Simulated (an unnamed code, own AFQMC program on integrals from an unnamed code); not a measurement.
**WSi (singlet): AFQMC on the coupled-cluster ladder at distance W1–Si2 = 1.694 Å, def2-SVP**

How near does AFQMC come to the top of the ladder for WSi (singlet)?

Method: def2-SVP, frozen cores; program: unnamed code, Gaussian basis, and an in-house AFQMC program on its integrals; all values are calculated.

The runs, in order: PBE (unrestricted); r2SCAN (unrestricted); PBE0 (unrestricted); B3LYP (unrestricted); wB97M-V (unrestricted); B2PLYP (unrestricted); CCSD(T) on RHF; CCSDT(Q) on RHF; Phaseless AFQMC, single-determinant trial on RHF; Phaseless AFQMC, CID trial on RHF; Phaseless AFQMC, first-order trial on RHF; UHF; CCSD(T) on UHF; CCSDT(Q) on UHF; Phaseless AFQMC, CISD trial on UHF; Phaseless AFQMC, single-determinant trial on UHF; Phaseless AFQMC, CID trial on UHF.

21 further runs of the same task are left out: 3 for a known fault of the program, 18 that didn't finish.

### Step 1. What is computed

The geometry derives from a PBE0/def2-TZVP stationary point (not a proven minimum). One bond is set to the value named and the two fragments are kept rigid. No spin-orbit coupling is included. Elements past krypton take def2 core potentials.

2 atoms, charge 0, spin multiplicity 1.

Atoms are counted from 1 here; the program's logs count them from 0.

Bond lengths: W1–Si2 1.694 Å.

Geometry (Å):

```xyz
2
SiW
W     0.0000    0.0000    0.0000
Si    0.0000    0.0000    1.6940
```

### Step 2. PBE (unrestricted)

in.yaml

```yaml
crystal:
  periodic: [false, false, false]
  atoms:
    - {symbol: W, position_ang: [0.000000, 0.000000, 0.000000]}
    - {symbol: Si, position_ang: [0.000000, 0.000000, 1.694000]}
basis:
  gaussian: {orbitals: def2-SVP}
magnetization: {spin_polarized: true, initial_magnetization: 0}
hamiltonian: {xc: {name: PBE}}
output: {orbitals: {seedname: orbitals}}
```

On the command line:

```bash
$ dft run in.yaml --threads 1 --pin off --events-out ev --progress --plain --max-ram 1382MiB
```

Output:

```text
Functional definition: PBE
  name "PBE"
  cite "Perdew, Burke & Ernzerhof, Phys. Rev. Lett. 77, 3865 (1996) doi:10.1103/PhysRevLett.77.3865"
  parent pbe
  parameter kappa = 0.804
  parameter beta = 0.06672455060314922
  exchange = pbe_x(kappa = kappa, mu = beta*pi^2/3)
  correlation = pbe_c(beta = beta)
503 factors; their error is unknown
mean field evaluation 1: about -9672.5688 eV, gradient 4.4e1 eV
mean field evaluation 2: about -9568.6518 eV, gradient 1.0e2 eV
mean field evaluation 4: about -9679.4444 eV, gradient 3.1e1 eV
mean field evaluation 8: about -9680.6204 eV, gradient 2.3e1 eV
mean field evaluation 16: about -9685.5117 eV, gradient 1.4e-1 eV
mean field evaluation 32: about -9685.9304 eV, gradient 3.0e-1 eV
mean field evaluation 64: about -9685.9120 eV, gradient 1.4e-1 eV
mean field evaluation 96: about -9685.8850 eV, gradient 8.3e-2 eV
mean field evaluation 128: about -9686.0751 eV, gradient 1.4e-1 eV
mean field evaluation 160: about -9678.7580 eV, gradient 2.8e1 eV
mean field evaluation 192: about -9685.8845 eV, gradient 7.8e-2 eV
mean field evaluation 224: about -9685.9193 eV, gradient 3.5e-3 eV
mean field evaluation 256: about -9685.8840 eV, gradient 9.9e-4 eV
mean field evaluation 288: about -9686.0524 eV, gradient 1.4e-4 eV
mean field evaluation 320: about -9685.9619 eV, gradient 8.8e-1 eV
mean field evaluation 352: about -9683.1255 eV, gradient 1.2e1 eV
mean field evaluation 384: about -9686.0222 eV, gradient 1.2e-1 eV
mean field evaluation 416: about -9686.0541 eV, gradient 9.7e-1 eV
mean field -9686.07788146 eV, -355.9567966843 hartree, gradient 3.3e-6 eV, S^2 1.483880; 23 other end points of the search recorded, 0 dependent functions left out
reference -9686.07791043 eV, -355.9567977488 hartree; 14, 14 occupied and 36, 36 virtual orbitals, 503 factors
Total energy: -9686.07791043 eV, -355.9567977488 hartree
```

Run time: 28 s. Hardware: 1 thread of AMD EPYC 7R43 (Zen 3), shared host.

From the report: ⟨S²⟩ of the determinant 1.484 (pure singlet: 0.00). The determinant is far from a pure spin state, so its energy mixes those of several spin states (harmless only where they are near-degenerate, as at dissociation).

### Step 3. r2SCAN (unrestricted)

in.yaml: that of step 2 with these lines changed.

```diff
@@ -8,3 +8,2 @@
 magnetization: {spin_polarized: true, initial_magnetization: 0}
-hamiltonian: {xc: {name: PBE}}
-output: {orbitals: {seedname: orbitals}}
+hamiltonian: {xc: {name: r2SCAN}}
```

Launched as before.

Output (excerpt; [...] marks lines left out):

```text
Functional definition: r2SCAN
  name "r2SCAN"
  cite "Furness, Kaplan, Ning, Perdew & Sun, J. Phys. Chem. Lett. 11, 8208 (2020) doi:10.1021/acs.jpclett.0c02405"
  cite "Furness, Kaplan, Ning, Perdew & Sun, J. Phys. Chem. Lett. 11, 9248 (2020) doi:10.1021/acs.jpclett.0c03077"
  parent r2scan
[...]
503 factors; their error is unknown
[...]
mean field -9689.14320221 eV, -356.0694451441 hartree, gradient 1.5e-5 eV, S^2 1.794709; 21 other end points of the search recorded, 0 dependent functions left out
reference -9689.14321854 eV, -356.0694457443 hartree; 14, 14 occupied and 36, 36 virtual orbitals, 503 factors
Total energy: -9689.14321854 eV, -356.0694457443 hartree
```

Run time: 54 s. Hardware: 1 thread of AMD EPYC 7R43 (Zen 3), shared host.

From the report: ⟨S²⟩ of the determinant 1.795 (pure singlet: 0.00). The determinant is far from a pure spin state, so its energy mixes those of several spin states (harmless only where they are near-degenerate, as at dissociation).

### Step 4. PBE0 (unrestricted)

in.yaml: that of step 3 with these lines changed.

```diff
@@ -8,2 +8,3 @@
 magnetization: {spin_polarized: true, initial_magnetization: 0}
-hamiltonian: {xc: {name: r2SCAN}}
+hamiltonian: {xc: {name: PBE0}}
+output: {orbitals: {seedname: orbitals}}
```

Launched as before.

Output (excerpt; [...] marks lines left out):

```text
Functional definition: PBE0
  name "PBE0"
  cite "Adamo & Barone, J. Chem. Phys. 110, 6158 (1999) doi:10.1063/1.478522"
  cite "Perdew, Burke & Ernzerhof, Phys. Rev. Lett. 77, 3865 (1996) doi:10.1103/PhysRevLett.77.3865"
  parent pbe
[...]
483 factors; integrals over basis functions are off by at most 1.0e-3 eV
[...]
mean field -9685.33902723 eV, -355.9296442922 hartree, gradient 2.9e-6 eV, S^2 1.627641; 28 other end points of the search recorded, 0 dependent functions left out
reference -9685.33905025 eV, -355.9296451382 hartree; 14, 14 occupied and 36, 36 virtual orbitals, 483 factors
Total energy: -9685.33905025 eV, -355.9296451382 hartree
```

Wall time 31 s (1 thread of AMD EPYC 7R43 (Zen 3), shared host).

From the report: ⟨S²⟩ of the determinant 1.628 (pure singlet: 0.00). The determinant is far from a pure spin state, so its energy mixes those of several spin states (harmless only where they are near-degenerate, as at dissociation).

### Step 5. B3LYP (unrestricted)

in.yaml: that of step 4 with these lines changed.

```diff
@@ -8,3 +8,2 @@
 magnetization: {spin_polarized: true, initial_magnetization: 0}
-hamiltonian: {xc: {name: PBE0}}
-output: {orbitals: {seedname: orbitals}}
+hamiltonian: {xc: {name: B3LYP}}
```

The command is unchanged.

Output (excerpt; [...] marks lines left out):

```text
Functional definition: B3LYP
  name "B3LYP"
  cite "Stephens, Devlin, Chabalowski & Frisch, J. Phys. Chem. 98, 11623 (1994) doi:10.1021/j100096a001"
  cite "Becke, Phys. Rev. A 38, 3098 (1988) doi:10.1103/PhysRevA.38.3098"
  cite "Lee, Yang & Parr, Phys. Rev. B 37, 785 (1988) doi:10.1103/PhysRevB.37.785"
  cite "Vosko, Wilk & Nusair, Can. J. Phys. 58, 1200 (1980) doi:10.1139/p80-159"
[...]
483 factors; integrals over basis functions are off by at most 1.0e-3 eV
[...]
mean field -9690.03341979 eV, -356.1021600367 hartree, gradient 9.7e-6 eV, S^2 1.466247; 23 other end points of the search recorded, 0 dependent functions left out
reference -9690.03359044 eV, -356.1021663079 hartree; 14, 14 occupied and 36, 36 virtual orbitals, 483 factors
Total energy: -9690.03359044 eV, -356.1021663079 hartree
```

Wall time 37 s (1 thread of AMD EPYC 7R43 (Zen 3), shared host).

From the report: ⟨S²⟩ of the determinant 1.466 (pure singlet: 0.00). The determinant is far from a pure spin state, so its energy mixes those of several spin states (harmless only where they are near-degenerate, as at dissociation).

### Step 6. wB97M-V (unrestricted)

in.yaml: that of step 5 with these lines changed.

```diff
@@ -8,2 +8,3 @@
 magnetization: {spin_polarized: true, initial_magnetization: 0}
-hamiltonian: {xc: {name: B3LYP}}
+hamiltonian: {xc: {name: wB97M-V}}
+output: {orbitals: {seedname: orbitals}}
```

Same command.

Output (excerpt; [...] marks lines left out):

```text
Functional definition: wB97M-V
  name "wB97M-V"
  cite "Mardirossian & Head-Gordon, J. Chem. Phys. 144, 214110 (2016) doi:10.1063/1.4952647"
  cite "Becke, J. Chem. Phys. 107, 8554 (1997) doi:10.1063/1.475007"
  cite "Vydrov & Van Voorhis, J. Chem. Phys. 133, 244103 (2010) doi:10.1063/1.3521275"
  # Of w^i u^j: cxij and so on, Table III.
[...]
  gx(w, u) = 1 - cx + cx01*u + cx10*w
  gss(w, u) = css00 + css04*u^4 + css10*w + css20*w^2 + css43*w^4*u^3
  gos(w, u) = cos00 + cos10*w + (cos20 + cos21*u)*w^2 + (cos60 + cos61*u)*w^6
[...]
      + integral(e_c_pw_mod_opposite_spin*gos(b97_w_opposite, b97_u_opposite)) + vv10(b, c)
483 factors; integrals over basis functions are off by at most 1.0e-3 eV
148 factors; integrals over basis functions are off by at most 6.0e-4 eV
[...]
mean field -9685.85882337 eV, -355.9487464480 hartree, gradient 8.1e-6 eV, S^2 1.260194; 14 other end points of the search recorded, 0 dependent functions left out
reference -9685.85885622 eV, -355.9487476551 hartree; 14, 14 occupied and 36, 36 virtual orbitals, 483 factors
Total energy: -9685.85885622 eV, -355.9487476551 hartree
```

It took 68 s on 1 thread of AMD EPYC 7R43 (Zen 3), shared host; peak memory 0.29 GiB.

From the report: ⟨S²⟩ of the determinant 1.260 (pure singlet: 0.00). The determinant is far from a pure spin state, so its energy mixes those of several spin states (harmless only where they are near-degenerate, as at dissociation).

### Step 7. B2PLYP (unrestricted)

in.yaml: that of step 6 with these lines changed.

```diff
@@ -8,3 +8,3 @@
 magnetization: {spin_polarized: true, initial_magnetization: 0}
-hamiltonian: {xc: {name: wB97M-V}}
-output: {orbitals: {seedname: orbitals}}
+hamiltonian: {xc: {name: B2PLYP}}
+correlation: {electrons: outside_noble_gas}
```

The command is unchanged.

Output (excerpt; [...] marks lines left out):

```text
Functional definition: B2PLYP
  name "B2PLYP"
  cite "Grimme, J. Chem. Phys. 124, 034108 (2006) doi:10.1063/1.2148954"
  cite "Becke, Phys. Rev. A 38, 3098 (1988) doi:10.1103/PhysRevA.38.3098"
  cite "Lee, Yang & Parr, Phys. Rev. B 37, 785 (1988) doi:10.1103/PhysRevB.37.785"
[...]
483 factors; integrals over basis functions are off by at most 1.0e-3 eV
[...]
mean field -9677.68896729 eV, -355.6485097748 hartree, gradient 2.7e-6 eV, S^2 1.546906; 17 other end points of the search recorded, 0 dependent functions left out
9 core orbitals not correlated: weight in the atoms' cores, before any rotation towards them, 0.993 or more for the frozen orbitals, at most 0.003 for the correlated occupied ones
reference -9677.68907500 eV, -355.6485137329 hartree; 5, 5 occupied and 36, 36 virtual orbitals, 483 factors
second order -7.85425052 eV of doubles, -0.00000000 eV of singles
Total energy: -9679.80972264 eV, -355.7264460963 hartree
```

Wall time 22 s (1 thread of AMD EPYC 7R43 (Zen 3), shared host).

From the report: ⟨S²⟩ of the determinant 1.547 (pure singlet: 0.00). The determinant is far from a pure spin state, so its energy mixes those of several spin states (harmless only where they are near-degenerate, as at dissociation).

### Step 8. CCSD(T) on RHF

in.yaml

```yaml
crystal:
  periodic: [false, false, false]
  atoms:
    - {symbol: W, position_ang: [0.000000, 0.000000, 0.000000]}
    - {symbol: Si, position_ang: [0.000000, 0.000000, 1.694000]}
basis:
  gaussian: {orbitals: def2-SVP}
magnetization: {spin_polarized: false}
correlation: {method: ccsd_t, electrons: outside_noble_gas, hamiltonian_folder: ham}
```

Launched as before.

Output (excerpt; [...] marks lines left out):

```text
Functional definition: HF
  name "HF"
  cite "Fock, Z. Phys. 61, 126 (1930) doi:10.1007/BF01340294"
  parent pbe
[...]
483 factors; integrals over basis functions are off by at most 1.0e-3 eV
[...]
mean field -9653.76556957 eV, -354.7693411245 hartree, gradient 2.4e-6 eV, S^2 0.000000; 11 other end points of the search recorded, 0 dependent functions left out; unrestricted orbitals would lower it
determinant -9653.76556957 eV, -354.7693411245 hartree, with singles and doubles -9660.55680388 eV, -355.0189143819 hartree
determinant -9652.97974431 eV, -354.7404625788 hartree, with singles and doubles -9659.52994590 eV, -354.9811780473 hartree
determinant -9651.25009102 eV, -354.6768989927 hartree, with singles and doubles -9658.33811849 eV, -354.9373791976 hartree
determinant -9648.88005628 eV, -354.5898018224 hartree, with singles and doubles -9655.07071927 eV, -354.8173044914 hartree
9 core orbitals not correlated: weight in the atoms' cores, before any rotation towards them, 0.992 or more for the frozen orbitals, at most 0.005 for the correlated occupied ones
reference -9653.76556957 eV, -354.7693411245 hartree; 5, 5 occupied and 36, 36 virtual orbitals, 483 factors
second order -6.46185281 eV of doubles, -0.00000000 eV of singles
cycle   1  -6.79036247 eV  change    8.7e-4 eV  update   4.2e-3
[...]
cycle   9  -6.80011684 eV  change   -2.3e-6 eV  update   6.7e-6
perturbative correction -0.50925581 eV, -0.0187148057 hartree
Total energy: -9661.07494222 eV, -355.0379556148 hartree
```

It took 3 s on 1 thread of AMD EPYC 7R43 (Zen 3), shared host.

From the report: correlation -7.3094 eV; T1 0.018; largest double amplitude 0.17.

This run also writes the integrals to the folder ham.

### Step 9. CCSDT(Q) on RHF

in.yaml: that of step 8 with these lines changed.

```diff
@@ -8,2 +8,2 @@
 magnetization: {spin_polarized: false}
-correlation: {method: ccsd_t, electrons: outside_noble_gas, hamiltonian_folder: ham}
+correlation: {method: ccsdt_q, electrons: outside_noble_gas}
```

The command is unchanged.

Output (excerpt; [...] marks lines left out):

```text
Functional definition: HF
  name "HF"
  cite "Fock, Z. Phys. 61, 126 (1930) doi:10.1007/BF01340294"
  parent pbe
[...]
821 factors; integrals over basis functions are off by at most 1.2e-7 eV
[...]
mean field -9653.76570997 eV, -354.7693462840 hartree, gradient 1.5e-6 eV, S^2 0.000000; 11 other end points of the search recorded, 0 dependent functions left out; unrestricted orbitals would lower it
determinant -9653.76570997 eV, -354.7693462840 hartree, with singles and doubles -9660.55693905 eV, -355.0189193494 hartree
determinant -9652.97986719 eV, -354.7404670944 hartree, with singles and doubles -9659.53006734 eV, -354.9811825100 hartree
determinant -9651.25021064 eV, -354.6769033887 hartree, with singles and doubles -9658.33824363 eV, -354.9373837966 hartree
determinant -9648.88016973 eV, -354.5898059916 hartree, with singles and doubles -9655.07083945 eV, -354.8173089077 hartree
9 core orbitals not correlated: weight in the atoms' cores, before any rotation towards them, 0.992 or more for the frozen orbitals, at most 0.005 for the correlated occupied ones
reference -9653.76570997 eV, -354.7693462840 hartree; 5, 5 occupied and 36, 36 virtual orbitals, 821 factors
second order -6.46187336 eV of doubles, -0.00000000 eV of singles
cycle   1  -6.28325917 eV  change    1.8e-1 eV  update   1.2e-1
[...]
cycle  27  -7.38004294 eV  change    6.8e-7 eV  update   3.7e-7
perturbative correction -0.08008548 eV, -0.0029430870 hartree
Total energy: -9661.22583839 eV, -355.0435009467 hartree
```

Run time: 13 s. Hardware: 1 thread of AMD EPYC 7R43 (Zen 3), shared host.

From the report: correlation -7.4601 eV; T1 0.019; largest double amplitude 0.25.

### Step 10. Phaseless AFQMC, single-determinant trial on RHF (settings varied)

It reads the integrals that the CCSD(T) run on this determinant wrote.

On the command line:

```bash
$ afqmc ham --method phaseless --trial hf --walkers 80 --populations 1 --least-time 40 --time-step 0.04 --steps-per-block 10 --equilibration-blocks 8 --max-blocks 50 --target-error 0.00076 --factor-cut 1e-05 --seed 6598 --release-times 0.3,0.6,0.9,1.2 --release-step 0.05 --release-every 2 --taylor-order 6
```

Output:

```text
orbitals 41  electrons 5 5  factors 340 of 483
reference energy -354.76934112 Eh
CCSD correlation -0.24989972 Eh in 15 cycles, weight of the determinant in the CISD state 0.7805
energy of the start -354.769341 Eh
 block  time / (1/Eh)  mean weight  energy / Eh
     1     0.400  1.0060  -354.883819
     2     0.800  1.0155  -354.947519
     3     1.200  1.0196  -354.984632
     4     1.600  1.0251  -355.016873
     5     2.000  1.0297  -355.021407
     6     2.400  1.0089  -355.004288
     7     2.800  1.0207  -355.056714
     8     3.200  1.0134  -355.054076
     9     3.600  1.0277  -355.020328
    10     4.000  1.0043  -355.030134
    11     4.400  0.9891  -354.995257
    12     4.800  0.9961  -355.031243
    13     5.200  1.0127  -355.029358
    14     5.600  1.0007  -355.031881
    15     6.000  1.0069  -355.040599
    16     6.400  1.0083  -355.040409
    17     6.800  1.0024  -355.012195
    18     7.200  0.9860  -354.993733
    19     7.600  0.9841  -355.030138
    20     8.000  0.9809  -355.004867
    21     8.400  0.9829  -354.996754
    22     8.800  0.9823  -355.002627
    23     9.200  0.9966  -355.023471
    24     9.600  1.0065  -355.055246
    25    10.000  1.0179  -355.052470
    26    10.400  0.9871  -355.071830
    27    10.800  0.9844  -355.021661
    28    11.200  0.9881  -355.015849
    29    11.600  0.9828  -354.995938
    30    12.000  1.0118  -355.039258
    31    12.400  0.9928  -355.004177
    32    12.800  0.9999  -355.007870
    33    13.200  0.9999  -354.992176
    34    13.600  0.9970  -355.015998
    35    14.000  1.0070  -355.019859
    36    14.400  0.9992  -355.021186
    37    14.800  1.0052  -355.035361
    38    15.200  0.9933  -355.030447
    39    15.600  1.0048  -355.040485
    40    16.000  0.9929  -355.049760
    41    16.400  0.9951  -355.042772
    42    16.800  1.0021  -355.043100
    43    17.200  0.9990  -355.050830
    44    17.600  1.0007  -355.021882
    45    18.000  0.9971  -355.027926
    46    18.400  0.9847  -355.025050
    47    18.800  0.9932  -355.017852
    48    19.200  1.0034  -355.055893
    49    19.600  0.9972  -355.036971
    50    20.000  0.9935  -355.063804
    51    20.400  0.9966  -355.033667
    52    20.800  0.9871  -355.039237
    53    21.200  0.9961  -355.028058
    54    21.600  0.9895  -354.989590
    55    22.000  1.0151  -354.998624
    56    22.400  0.9887  -354.989279
    57    22.800  0.9870  -354.985665
    58    23.200  0.9829  -354.965583
blocks merged  error / Eh  count
     1  0.003173  50
     2  0.003975  25
     4  0.005312  12
released: time / (1/Eh)  energy / Eh  error  mean overlap
  0.30  -355.008548  0.022157  1.1006
  0.60  -355.040851  0.007091  1.0056
  0.90  -354.997000  0.035839  1.0443
  1.20  -355.039849  0.006772  0.9854
energy -355.023452 +/- 0.003975 Eh
```

Hardware: 1 thread of AMD EPYC 7R43 (Zen 3), shared host.

Energy -9660.6803 ± 0.1082 eV. The run doesn't count as converged. Caveats: constraint bias not in the error; error not settled; error above the target.

### Step 11. Phaseless AFQMC, CID trial on RHF (settings varied)

It reads the integrals that the CCSD(T) run on this determinant wrote.

On the command line:

```bash
$ afqmc ham --method phaseless --trial cid --walkers 20 --populations 1 --least-time 40 --time-step 0.01 --steps-per-block 5 --equilibration-blocks 200 --max-blocks 800 --target-error 0.00076 --factor-cut 1e-05 --seed 1821 --taylor-order 8
```

Output:

```text
orbitals 41  electrons 5 5  factors 340 of 483
reference energy -354.76934112 Eh
CCSD correlation -0.24989972 Eh in 15 cycles, weight of the determinant in the CISD state 0.7805
energy of the start -355.019292 Eh
 block  time / (1/Eh)  mean weight  energy / Eh
     1     0.050  1.0039  -355.017182
     2     0.100  0.9941  -355.015802
     3     0.150  1.0005  -355.015219
     4     0.200  0.9964  -355.014057
     5     0.250  0.9950  -355.014710
     6     0.300  1.0000  -355.014352
     7     0.350  1.0063  -355.014691
     8     0.400  1.0000  -355.014136
     9     0.450  1.0027  -355.013391
    10     0.500  1.0052  -355.014151
    26     1.300  1.0003  -355.022221
    51     2.550  0.9959  -355.036626
    76     3.800  0.9985  -355.037111
   101     5.050  1.0064  -355.041042
   126     6.300  0.9987  -355.029933
   151     7.550  0.9977  -355.036869
   176     8.800  1.0011  -355.028443
   201    10.050  1.0096  -355.158282
   226    11.300  1.0011  -355.046586
   251    12.550  0.9998  -355.045841
   276    13.800  1.0046  -355.063270
   301    15.050  0.9994  -355.068271
   326    16.300  0.9929  -355.057660
   351    17.550  0.9988  -355.007982
   376    18.800  1.0020  -355.069844
   401    20.050  0.9894  -355.024321
   426    21.300  0.9867  -355.053961
   451    22.550  1.0058  -354.983373
   476    23.800  0.9984  -355.005911
   501    25.050  1.0004  -355.035140
   526    26.300  0.9930  -355.039643
   551    27.550  1.0030  -355.049724
   576    28.800  1.0005  -355.019889
   601    30.050  0.9517  -355.040292
   626    31.300  1.0043  -355.027131
   651    32.550  1.0055  -355.018003
   676    33.800  1.0013  -355.027699
   701    35.050  1.0038  -355.036793
   726    36.300  1.0099  -355.081823
   751    37.550  0.9917  -355.025410
   776    38.800  0.9889  -355.055238
   801    40.050  1.0026  -355.022746
   826    41.300  0.9962  -355.038292
   851    42.550  0.9976  -355.044050
   876    43.800  0.9995  -355.032246
   901    45.050  0.9973  -355.035982
   926    46.300  1.0030  -355.048133
   951    47.550  1.0028  -355.032740
   976    48.800  0.9991  -355.032244
blocks merged  error / Eh  count
     1  0.000749  800
     2  0.000998  400
     4  0.001331  200
     8  0.001720  100
    16  0.002193  50
    32  0.002479  25
    64  0.003283  12
energy -355.040501 +/- 0.002479 Eh
```

Energy -9661.1442 ± 0.0675 eV. The run doesn't count as converged. Caveats: constraint bias not in the error; error above the target. The error still grows with block length (0.0597 to 0.0893 eV), so the bar may be too small.

(Part 1 of 2 ends here.)
